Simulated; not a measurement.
# Cd: a listed cell, distorted in several ways

Aim: see how energy, forces, stress and gap of Cd answer to moves of single atoms, further strains and shifts, swapped elements, distortions that keep the symmetry. Nothing is relaxed unless a step says so.

Computed with an electronic-structure code (DFT PBEsol, scalar-relativistic, plane waves, PAW, unless a step's input says otherwise).

### Step 1. Starting point

Symmetry: P6_3/mmc, No. 194, hexagonal system. The conventional cell has a = 3.093 Å, b = 3.093 Å, c = 10.431 Å, α = 90.00°, β = 90.00°, γ = 120.00°. Cd (site symmetry -3m) is surrounded by 12 Cd at 3.09 to 3.16 Å. Cd (site symmetry -6m2) has 12 Cd at 3.09 to 3.16 Å as nearest neighbours.

As a file:

```
Cd
1.0
     3.09307    0.00000    0.00000
    -1.54653    2.67868    0.00000
     0.00000    0.00000   10.43074
Cd
4
Direct
  0.00000 0.00000 0.00000
  0.33333 0.66667 0.25000
  0.00000 0.00000 0.50000
  0.66667 0.33333 0.75000
```

The structure comes from the Materials Project (structure only).

### Step 2. A distortion of lower symmetry

Against the listed cell: strain xx, yy, zz, yz, xz, xy = +6.2, +6.2, +0.2, +0.0, +0.0, +0.0 %; atoms moved by 0.15 Å root mean square, at most 0.21 Å.

Contents of input.yaml:

```yaml
crystal:
  lattice:
    - [3.2844975935, 0.0, 0.0]
    - [-1.6422487967, 2.8444583546, 0.0]
    - [0.0, 0.0, 10.4504510529]
  atoms:
    - { symbol: Cd, position: [0.0, 0.0, 0.0] }
    - { symbol: Cd, position: [0.33333333, 0.66666667, 0.2703372049] }
    - { symbol: Cd, position: [0.0, 0.0, 0.5] }
    - { symbol: Cd, position: [0.66666667, 0.33333333, 0.7296627951] }
basis:
  ecutwfc: 420
kpoints:
  mp_grid: { grid: [15, 15, 4] }
hamiltonian:
  xc: pbesol
scf:
  occupations: { method: gaussian, width: 0.1 }
output:
  forces: true
  stress: true
  eigenvalues: true
```

Command:

```sh
dft run input.yaml --threads 1 --pin off --max-ram 1331MiB --backend cpu --events-out ev --progress --plain --runs-dir out
```

The log of the run (excerpt; [...] marks lines left out):

```text
Warning: RAYON_NUM_THREADS=1 ignored (pool sized by the plan → 1); use --threads N
[...]
Pseudopotentials: kind: paw
Pseudopotential: Cd, paw, valence charge 20, recommended cutoff 420 eV (normal), Cd.paw
Functional definition: PBEsol
[...]
Crystal: 4 atoms, lattice volume = 97.635 Å³
Basis set: ecut = 420 eV, 1931 PW (Γ), exchange–correlation on 48×48×144 points (8 copies of the dense FFT grid, shifted against one another)
Bands: 48, of which v1, the nominal top of the filled ones, is band 40 counted from 1 (39 counted from 0)
Symmetry: 12 space group operations
Space group: P-3m1 (ITA 164), of the structure as read, at distance tolerance 4.6e-5 Å
k-points: 100 of 900
[...]
SCF iter   1: F=—  HF=-32735.809274 eV  |F-HF|=—  |Δ(HF+E_count)|=         —  Δρ=5.15e-3  dr2=2.78e-2  ethr=1.77e-3  ⟨swp⟩=6.8  Hψ=16892  notcnv=0  defer=48
[...]
SCF iter   7: F=-32735.801723 eV  HF=-32735.801723 eV  |F-HF|=4.19e-8  |Δ(HF+E_count)|=   8.59e-9  Δρ=6.72e-6  dr2=6.15e-8  ethr=1.25e-10  ⟨swp⟩=8.7  Hψ=19133  notcnv=0
[...]
SCF converged after 7 iterations
Free energy (F): -32735.801723 eV
[...]
E sigma→0 (E₀):  -32735.797695 eV
Entropy (-TS):   -0.008056 eV (-2.014 meV/atom)
Fermi energy:    12.307989 eV
[...]
--- Forces (eV/Å), atoms counted from 1 ---
  atom   1  Cd     0.00000000    -0.00000000    -0.00000000
  atom   2  Cd    -0.00000000     0.00000000    -0.33598100
  atom   3  Cd    -0.00000000     0.00000000     0.00000000
  atom   4  Cd     0.00000000    -0.00000000     0.33598100
[...]
--- Stress (GPa, compression-positive) ---
       -5.146102      -0.000000      -0.000000
       -0.000000      -5.146102       0.000000
       -0.000000       0.000000      -4.753110
  P = ⅓ Tr σ = -5.0151 GPa (-50.151 kbar)
--- Band table (eV; the first three rows and the last of 100) ---
[...]
```

Run time: 12 s. Hardware: 1 thread of an x86-64 CPU, shared host; peak memory 0.69 GiB.

### Step 3. A change within the space group

What differs from the listed cell: strain xx, yy, zz, yz, xz, xy = +6.7, +6.7, -2.3, +0.0, +0.0, +0.0 %.

Contents of input.yaml:

```yaml
crystal:
  lattice:
    - [3.3014476041, 0.0, 0.0]
    - [-1.6507238021, 2.8591374944, 0.0]
    - [0.0, 0.0, 10.1946893826]
  atoms:
    - { symbol: Cd, position: [0.0, 0.0, 0.0] }
    - { symbol: Cd, position: [0.33333333, 0.66666667, 0.25] }
    - { symbol: Cd, position: [0.0, 0.0, 0.5] }
    - { symbol: Cd, position: [0.66666667, 0.33333333, 0.75] }
basis:
  ecutwfc: 420
kpoints:
  mp_grid: { grid: [15, 15, 4] }
hamiltonian:
  xc: pbesol
scf:
  occupations: { method: gaussian, width: 0.1 }
output:
  forces: true
  stress: true
  eigenvalues: true
```

Command:

```sh
dft run input.yaml --threads 1 --pin off --max-ram 1331MiB --backend cpu --events-out ev --progress --plain --runs-dir out
```

The log of the run (excerpt; [...] marks lines left out):

```text
Warning: RAYON_NUM_THREADS=1 ignored (pool sized by the plan → 1); use --threads N
[...]
[... 3 set-up lines as earlier in the session ...]
[...]
Crystal: 4 atoms, lattice volume = 96.231 Å³
Basis set: ecut = 420 eV, 1907 PW (Γ), exchange–correlation on 48×48×144 points (8 copies of the dense FFT grid, shifted against one another)
Bands: 48, of which v1, the nominal top of the filled ones, is band 40 counted from 1 (39 counted from 0)
Symmetry: 24 space group operations
Space group: P63/mmc (ITA 194), of the structure as read, at distance tolerance 4.6e-5 Å
k-points: 81 of 900
[...]
SCF iter   1: F=—  HF=-32735.928094 eV  |F-HF|=—  |Δ(HF+E_count)|=         —  Δρ=5.16e-3  dr2=2.24e-2  ethr=1.77e-3  ⟨swp⟩=6.6  Hψ=13505  notcnv=0  defer=32
[...]
SCF iter   6: F=-32735.921205 eV  HF=-32735.921205 eV  |F-HF|=3.32e-8  |Δ(HF+E_count)|=   3.95e-7  Δρ=7.11e-6  dr2=6.23e-8  ethr=1.25e-10  ⟨swp⟩=7.1  Hψ=16870  notcnv=0
[...]
SCF converged after 6 iterations
Free energy (F): -32735.921205 eV
[...]
E sigma→0 (E₀):  -32735.916840 eV
Entropy (-TS):   -0.008729 eV (-2.182 meV/atom)
Fermi energy:    12.500390 eV
[...]
--- Forces (eV/Å), atoms counted from 1 ---
  atom   1  Cd     0.00000000    -0.00000000    -0.00000000
  atom   2  Cd    -0.00000000     0.00000000    -0.00000000
  atom   3  Cd     0.00000000     0.00000000     0.00000000
  atom   4  Cd     0.00000000    -0.00000000     0.00000000
[...]
--- Stress (GPa, compression-positive) ---
       -5.350533       0.000000       0.000000
        0.000000      -5.350533       0.000000
        0.000000       0.000000      -5.320635
  P = ⅓ Tr σ = -5.3406 GPa (-53.406 kbar)
--- Band table (eV; the first three rows and the last of 81) ---
[...]
```

It took 9.8 s on 1 thread of an x86-64 CPU, shared host; peak memory 0.64 GiB.

### Step 4. A distortion that keeps the symmetry

The change: strain xx, yy, zz, yz, xz, xy = -4.0, -4.0, +2.0, +0.0, +0.0, +0.0 %.

input.yaml, as its differences from that of step 3:

```diff
@@ -2,5 +2,5 @@
   lattice:
-    - [3.3014476041, 0.0, 0.0]
-    - [-1.6507238021, 2.8591374944, 0.0]
-    - [0.0, 0.0, 10.1946893826]
+    - [2.9699326148, 0.0, 0.0]
+    - [-1.4849663074, 2.5720370919, 0.0]
+    - [0.0, 0.0, 10.6413335392]
   atoms:
```

Command:

```sh
dft run input.yaml --threads 1 --pin off --max-ram 1331MiB --backend cpu --events-out ev --progress --plain --runs-dir out
```

The log of the run (excerpt; [...] marks lines left out):

```text
Warning: RAYON_NUM_THREADS=1 ignored (pool sized by the plan → 1); use --threads N
[...]
[... 3 set-up lines as earlier in the session ...]
[...]
Crystal: 4 atoms, lattice volume = 81.287 Å³
Basis set: ecut = 420 eV, 1559 PW (Γ), exchange–correlation on 40×40×144 points (8 copies of the dense FFT grid, shifted against one another)
Bands: 48, of which v1, the nominal top of the filled ones, is band 40 counted from 1 (39 counted from 0)
[... 1 set-up line as earlier in the session ...]
Space group: P63/mmc (ITA 194), of the structure as read, at distance tolerance 4.3e-5 Å
k-points: 81 of 900
[...]
SCF iter   1: F=—  HF=-32736.192969 eV  |F-HF|=—  |Δ(HF+E_count)|=         —  Δρ=6.23e-3  dr2=2.69e-2  ethr=1.77e-3  ⟨swp⟩=6.2  Hψ=13280  notcnv=0  defer=33
[...]
SCF iter   6: F=-32736.184360 eV  HF=-32736.184360 eV  |F-HF|=4.75e-8  |Δ(HF+E_count)|=   4.49e-7  Δρ=7.15e-6  dr2=7.51e-8  ethr=1.25e-10  ⟨swp⟩=7.3  Hψ=16732  notcnv=0
[...]
SCF converged after 6 iterations
Free energy (F): -32736.184360 eV
[...]
E sigma→0 (E₀):  -32736.180830 eV
Entropy (-TS):   -0.007059 eV (-1.765 meV/atom)
Fermi energy:    15.732705 eV
[...]
--- Forces (eV/Å), atoms counted from 1 ---
  atom   1  Cd    -0.00000000     0.00000000    -0.00000000
  atom   2  Cd     0.00000000    -0.00000000     0.00000000
  atom   3  Cd    -0.00000000    -0.00000000     0.00000000
  atom   4  Cd    -0.00000000     0.00000000     0.00000000
[...]
--- Stress (GPa, compression-positive) ---
        1.190694       0.000000       0.000000
        0.000000       1.190694       0.000000
        0.000000       0.000000       3.103167
  P = ⅓ Tr σ = 1.8282 GPa (18.282 kbar)
--- Band table (eV; the first three rows and the last of 81) ---
[...]
```

Run time: 8.1 s. Hardware: 1 thread of an x86-64 CPU, shared host; peak memory 0.6 GiB.

### Step 5. Substitution of an element, cell strained: Cd → Zn, first probe

What differs from the listed cell: Zn takes all sites of Cd, and lengths are scaled by 0.908 as a first guess of the size; strain xx, yy, zz, yz, xz, xy = -2.8, -2.8, -2.8, +0.0, +0.0, +0.0 %.

Contents of input.yaml:

```yaml
crystal:
  lattice:
    - [2.7306727495, 0.0, 0.0]
    - [-1.3653363748, 2.3648319705, 0.0]
    - [0.0, 0.0, 9.208634441]
  atoms:
    - { symbol: Zn, position: [0.0, 0.0, 0.0] }
    - { symbol: Zn, position: [0.33333333, 0.66666667, 0.25] }
    - { symbol: Zn, position: [0.0, 0.0, 0.5] }
    - { symbol: Zn, position: [0.66666667, 0.33333333, 0.75] }
basis:
  ecutwfc: 420
kpoints:
  mp_grid: { grid: [9, 9, 2] }
hamiltonian:
  xc: pbesol
scf:
  occupations: { method: gaussian, width: 0.1 }
output:
  forces: true
  stress: true
  eigenvalues: true
```

Command:

```sh
dft run input.yaml --threads 1 --pin off --max-ram 1331MiB --backend cpu --events-out ev --progress --plain --runs-dir out
```

The log of the run (excerpt; [...] marks lines left out):

```text
[...]
SCF converged after 7 iterations
Free energy (F): -13123.450191 eV
[...]
E sigma→0 (E₀):  -13123.441350 eV
Entropy (-TS):   -0.017684 eV (-4.421 meV/atom)
Fermi energy:    11.165430 eV
[...]
--- Forces (eV/Å), atoms counted from 1 ---
  atom   1  Zn    -0.00000000     0.00000000     0.00000000
  atom   2  Zn     0.00000000     0.00000000     0.00000000
  atom   3  Zn    -0.00000000     0.00000000     0.00000000
  atom   4  Zn    -0.00000000    -0.00000000     0.00000000
[...]
--- Stress (GPa, compression-positive) ---
       -4.932109       0.000000       0.000000
        0.000000      -4.932109       0.000000
        0.000000       0.000000      -1.838610
  P = ⅓ Tr σ = -3.9009 GPa (-39.009 kbar)
--- Band table (eV; the first three rows and the last of 24) ---
  k-point 0: bands = ["0.6351", "2.1975", "2.2124", "2.7266", "3.4837", "3.5448", "3.5448", "3.5581", "3.5581", "3.6131", "3.6131", "3.6358", "3.6358", "3.6488", "3.6560", "3.8921", "3.8921", "4.0105", "4.0105", "4.0721", "4.0721", "4.2055", "4.2055", "7.9633", "9.3966", "17.8314", [...]
[...]
```

Wall time 1.8 s (1 thread of an x86-64 CPU, shared host); peak memory 0.46 GiB.

### Step 6. One element swapped, cell strained: Cd → Zn

input.yaml, as its differences from that of step 5:

```diff
@@ -13,3 +13,3 @@
 kpoints:
-  mp_grid: { grid: [9, 9, 2] }
+  mp_grid: { grid: [18, 18, 6] }
 hamiltonian:
```

Command:

```sh
dft run input.yaml --threads 1 --pin off --max-ram 1331MiB --backend cpu --events-out ev --progress --plain --runs-dir out
```

The log of the run (excerpt; [...] marks lines left out):

```text
Warning: RAYON_NUM_THREADS=1 ignored (pool sized by the plan → 1); use --threads N
[...]
[... 1 set-up line as earlier in the session ...]
Pseudopotential: Zn, paw, valence charge 12, recommended cutoff 420 eV (normal), Zn.paw
[... 1 set-up line as earlier in the session ...]
[...]
Crystal: 4 atoms, lattice volume = 59.466 Å³
Basis set: ecut = 420 eV, 1177 PW (Γ), exchange–correlation on 40×40×128 points (8 copies of the dense FFT grid, shifted against one another)
Bands: 29, of which v1, the nominal top of the filled ones, is band 24 counted from 1 (23 counted from 0)
[... 1 set-up line as earlier in the session ...]
Space group: P63/mmc (ITA 194), of the structure as read, at distance tolerance 3.9e-5 Å
k-points: 148 of 1944
[...]
SCF iter   1: F=—  HF=-13123.502196 eV  |F-HF|=—  |Δ(HF+E_count)|=         —  Δρ=4.52e-3  dr2=6.49e-3  ethr=1.77e-3  ⟨swp⟩=5.9  Hψ=17756  notcnv=0
[...]
SCF iter   7: F=-13123.500757 eV  HF=-13123.500757 eV  |F-HF|=7.71e-10  |Δ(HF+E_count)|=   5.59e-7  Δρ=3.14e-6  dr2=2.46e-9  ethr=2.08e-10  ⟨swp⟩=7.3  Hψ=21242  notcnv=0
the search or the solves at the SCF's close seem to have found levels that the self-consistency loop had missed (the run counts 1). By its estimate they hold under 1e-12 electrons; where the run keeps them, the occupations were computed again with them
[...]
SCF converged after 7 iterations
Free energy (F): -13123.500757 eV
[...]
E sigma→0 (E₀):  -13123.497934 eV
Entropy (-TS):   -0.005647 eV (-1.412 meV/atom)
Fermi energy:    11.278299 eV
[...]
--- Forces (eV/Å), atoms counted from 1 ---
  atom   1  Zn    -0.00000000     0.00000000    -0.00000000
  atom   2  Zn     0.00000000     0.00000000     0.00000000
  atom   3  Zn    -0.00000000    -0.00000000     0.00000000
  atom   4  Zn    -0.00000000    -0.00000000     0.00000000
[...]
--- Stress (GPa, compression-positive) ---
       -4.632763       0.000000       0.000000
        0.000000      -4.632763       0.000000
        0.000000       0.000000      -3.739806
  P = ⅓ Tr σ = -4.3351 GPa (-43.351 kbar)
--- Band table (eV; the first three rows and the last of 148) ---
[... band rows left out ...]
[...]
```

Wall time 11 s (1 thread of an x86-64 CPU, shared host); peak memory 0.6 GiB.

### Step 7. A single atom displaced

The change: atom 2 (Cd) moved by 0.15 Å.

Contents of input.yaml:

```yaml
crystal:
  lattice:
    - [3.0930676374, 0.0, 0.0]
    - [-1.5465338187, 2.6786751496, 0.0]
    - [0.0, 0.0, 10.43073696]
  atoms:
    - { symbol: Cd, position: [0.0, 0.0, 0.0] }
    - { symbol: Cd, position: [0.3744668208, 0.6705454531, 0.2584097605] }
    - { symbol: Cd, position: [0.0, 0.0, 0.5] }
    - { symbol: Cd, position: [0.66666667, 0.33333333, 0.75] }
basis:
  ecutwfc: 420
kpoints:
  mp_grid: { grid: [15, 15, 4] }
hamiltonian:
  xc: pbesol
scf:
  occupations: { method: gaussian, width: 0.1 }
output:
  forces: true
  stress: true
  eigenvalues: true
  populations: true
```

Command:

```sh
dft run input.yaml --threads 1 --pin off --max-ram 1331MiB --backend cpu --events-out ev --progress --plain --runs-dir out
```

The log of the run (excerpt; [...] marks lines left out):

```text
Warning: RAYON_NUM_THREADS=1 ignored (pool sized by the plan → 1); use --threads N
[...]
[... 3 set-up lines as earlier in the session ...]
[...]
Crystal: 4 atoms, lattice volume = 86.422 Å³
Basis set: ecut = 420 eV, 1679 PW (Γ), exchange–correlation on 48×48×144 points (8 copies of the dense FFT grid, shifted against one another)
Bands: 48, of which v1, the nominal top of the filled ones, is band 40 counted from 1 (39 counted from 0)
Symmetry: 1 space group operations
Space group: P1 (ITA 1), of the structure as read, at distance tolerance 4.4e-5 Å
k-points: 451 of 900 (time reversal used)
[...]
SCF iter   1: F=—  HF=-32736.146910 eV  |F-HF|=—  |Δ(HF+E_count)|=         —  Δρ=5.73e-3  dr2=2.67e-2  ethr=1.77e-3  ⟨swp⟩=6.3  Hψ=73888  notcnv=0  defer=180
[...]
SCF converged after 6 iterations
Free energy (F): -32736.139172 eV
[...]
E sigma→0 (E₀):  -32736.134451 eV
Entropy (-TS):   -0.009443 eV (-2.361 meV/atom)
Fermi energy:    14.525252 eV
[...]
--- Forces (eV/Å), atoms counted from 1 ---
  atom   1  Cd     0.01486774     0.00372878     0.09248881
  atom   2  Cd    -0.03921034    -0.01043957    -0.20456457
  atom   3  Cd     0.03286590     0.00761056     0.13766153
  atom   4  Cd    -0.00852001    -0.00089998    -0.02558425
[...]
--- Stress (GPa, compression-positive) ---
       -1.812607      -0.331352       0.088671
       -0.331352      -1.761518       0.019756
        0.088671       0.019756      -1.462312
  P = ⅓ Tr σ = -1.6788 GPa (-16.788 kbar)
--- Band table (eV; the first three rows and the last of 451) ---
[...]
--- Löwdin populations: 4 sites ---
  site symbol       q [e]
     0     Cd     19.4939
     1     Cd     19.5042
     2     Cd     19.4927
     3     Cd     19.5045
  spilling = 0.025060 (of n_electrons = 80.000000)
```

Run time: 94 s. Hardware: 1 thread of an x86-64 CPU, shared host; peak memory 1.4 GiB.

Site by site:

```csv
atom,Löwdin electrons
Cd1,19.49
Cd2,19.50
Cd3,19.49
Cd4,19.50
```

The Löwdin counts miss 2.00 of the 80 electrons, which the atomic orbitals do not span, so they are no charges.

Sizes of the forces (eV/Å): Cd1 0.09, Cd2 0.21, Cd3 0.14, Cd4 0.03.

### Step 8. A change within the space group

The change: strain xx, yy, zz, yz, xz, xy = -0.3, -0.3, +2.7, +0.0, +0.0, +0.0 %.

Contents of input.yaml:

```yaml
crystal:
  lattice:
    - [3.0825202768, 0.0, 0.0]
    - [-1.5412601384, 2.6695408673, 0.0]
    - [0.0, 0.0, 10.7080902558]
  atoms:
    - { symbol: Cd, position: [0.0, 0.0, 0.0] }
    - { symbol: Cd, position: [0.33333333, 0.66666667, 0.25] }
    - { symbol: Cd, position: [0.0, 0.0, 0.5] }
    - { symbol: Cd, position: [0.66666667, 0.33333333, 0.75] }
basis:
  ecutwfc: 420
kpoints:
  mp_grid: { grid: [15, 15, 4] }
hamiltonian:
  xc: pbesol
scf:
  occupations: { method: gaussian, width: 0.1 }
output:
  forces: true
  stress: true
  eigenvalues: true
```

Command:

```sh
dft run input.yaml --threads 1 --pin off --max-ram 1331MiB --backend cpu --events-out ev --progress --plain --runs-dir out
```

The log of the run (excerpt; [...] marks lines left out):

```text
Warning: RAYON_NUM_THREADS=1 ignored (pool sized by the plan → 1); use --threads N
[...]
[... 3 set-up lines as earlier in the session ...]
[...]
Crystal: 4 atoms, lattice volume = 88.116 Å³
Basis set: ecut = 420 eV, 1703 PW (Γ), exchange–correlation on 48×48×144 points (8 copies of the dense FFT grid, shifted against one another)
Bands: 48, of which v1, the nominal top of the filled ones, is band 40 counted from 1 (39 counted from 0)
[... 1 set-up line as earlier in the session ...]
Space group: P63/mmc (ITA 194), of the structure as read, at distance tolerance 4.4e-5 Å
k-points: 81 of 900
[...]
SCF iter   1: F=—  HF=-32736.140991 eV  |F-HF|=—  |Δ(HF+E_count)|=         —  Δρ=5.69e-3  dr2=2.43e-2  ethr=1.77e-3  ⟨swp⟩=6.2  Hψ=13317  notcnv=0  defer=32
[...]
SCF iter   6: F=-32736.133369 eV  HF=-32736.133369 eV  |F-HF|=4.12e-8  |Δ(HF+E_count)|=   4.71e-7  Δρ=6.89e-6  dr2=6.64e-8  ethr=1.25e-10  ⟨swp⟩=7.2  Hψ=16887  notcnv=0
[...]
SCF converged after 6 iterations
Free energy (F): -32736.133369 eV
[...]
E sigma→0 (E₀):  -32736.126771 eV
Entropy (-TS):   -0.013197 eV (-3.299 meV/atom)
Fermi energy:    14.159559 eV
[...]
--- Forces (eV/Å), atoms counted from 1 ---
  atom   1  Cd    -0.00000000     0.00000000     0.00000000
  atom   2  Cd     0.00000000    -0.00000000     0.00000000
  atom   3  Cd    -0.00000000     0.00000000     0.00000000
  atom   4  Cd     0.00000000     0.00000000     0.00000000
[...]
--- Stress (GPa, compression-positive) ---
       -3.218935       0.000000       0.000000
       -0.000000      -3.218935       0.000000
        0.000000       0.000000      -1.484623
  P = ⅓ Tr σ = -2.6408 GPa (-26.408 kbar)
--- Band table (eV; the first three rows and the last of 81) ---
[...]
```

Wall time 8.4 s (1 thread of an x86-64 CPU, shared host); peak memory 0.61 GiB.

### Step 9. Results

```
step                                         case  energy (meV/atom)  pressure (GPa)  largest force (eV/Å)  gap on the mesh (eV)
   2               a distortion of lower symmetry               +0.0            -5.0                  0.34                  0.00
   3              a change within the space group              -29.8            -5.3                  0.00                  0.00
   4         a distortion that keeps the symmetry              -95.8             1.8                  0.00                  0.00
   6  one element swapped, cell strained: Cd → Zn                n/a            -4.3                  0.00                  0.00
   7                      a single atom displaced              -84.2            -1.7                  0.21                  0.00
   8              a change within the space group              -82.3            -2.6                  0.00                  0.00
```

Energies are counted from step 2, with the smearing taken to zero. Other atoms or functionals have another zero of energy (n/a). A gap of 0.00 means none on the mesh at this level.

Among the distorted cells of the listed formula and level the largest force, 0.34 eV/Å, comes in step 2, shared by 2 atoms. The distorted cells of the listed formula and level show no gap on the mesh.
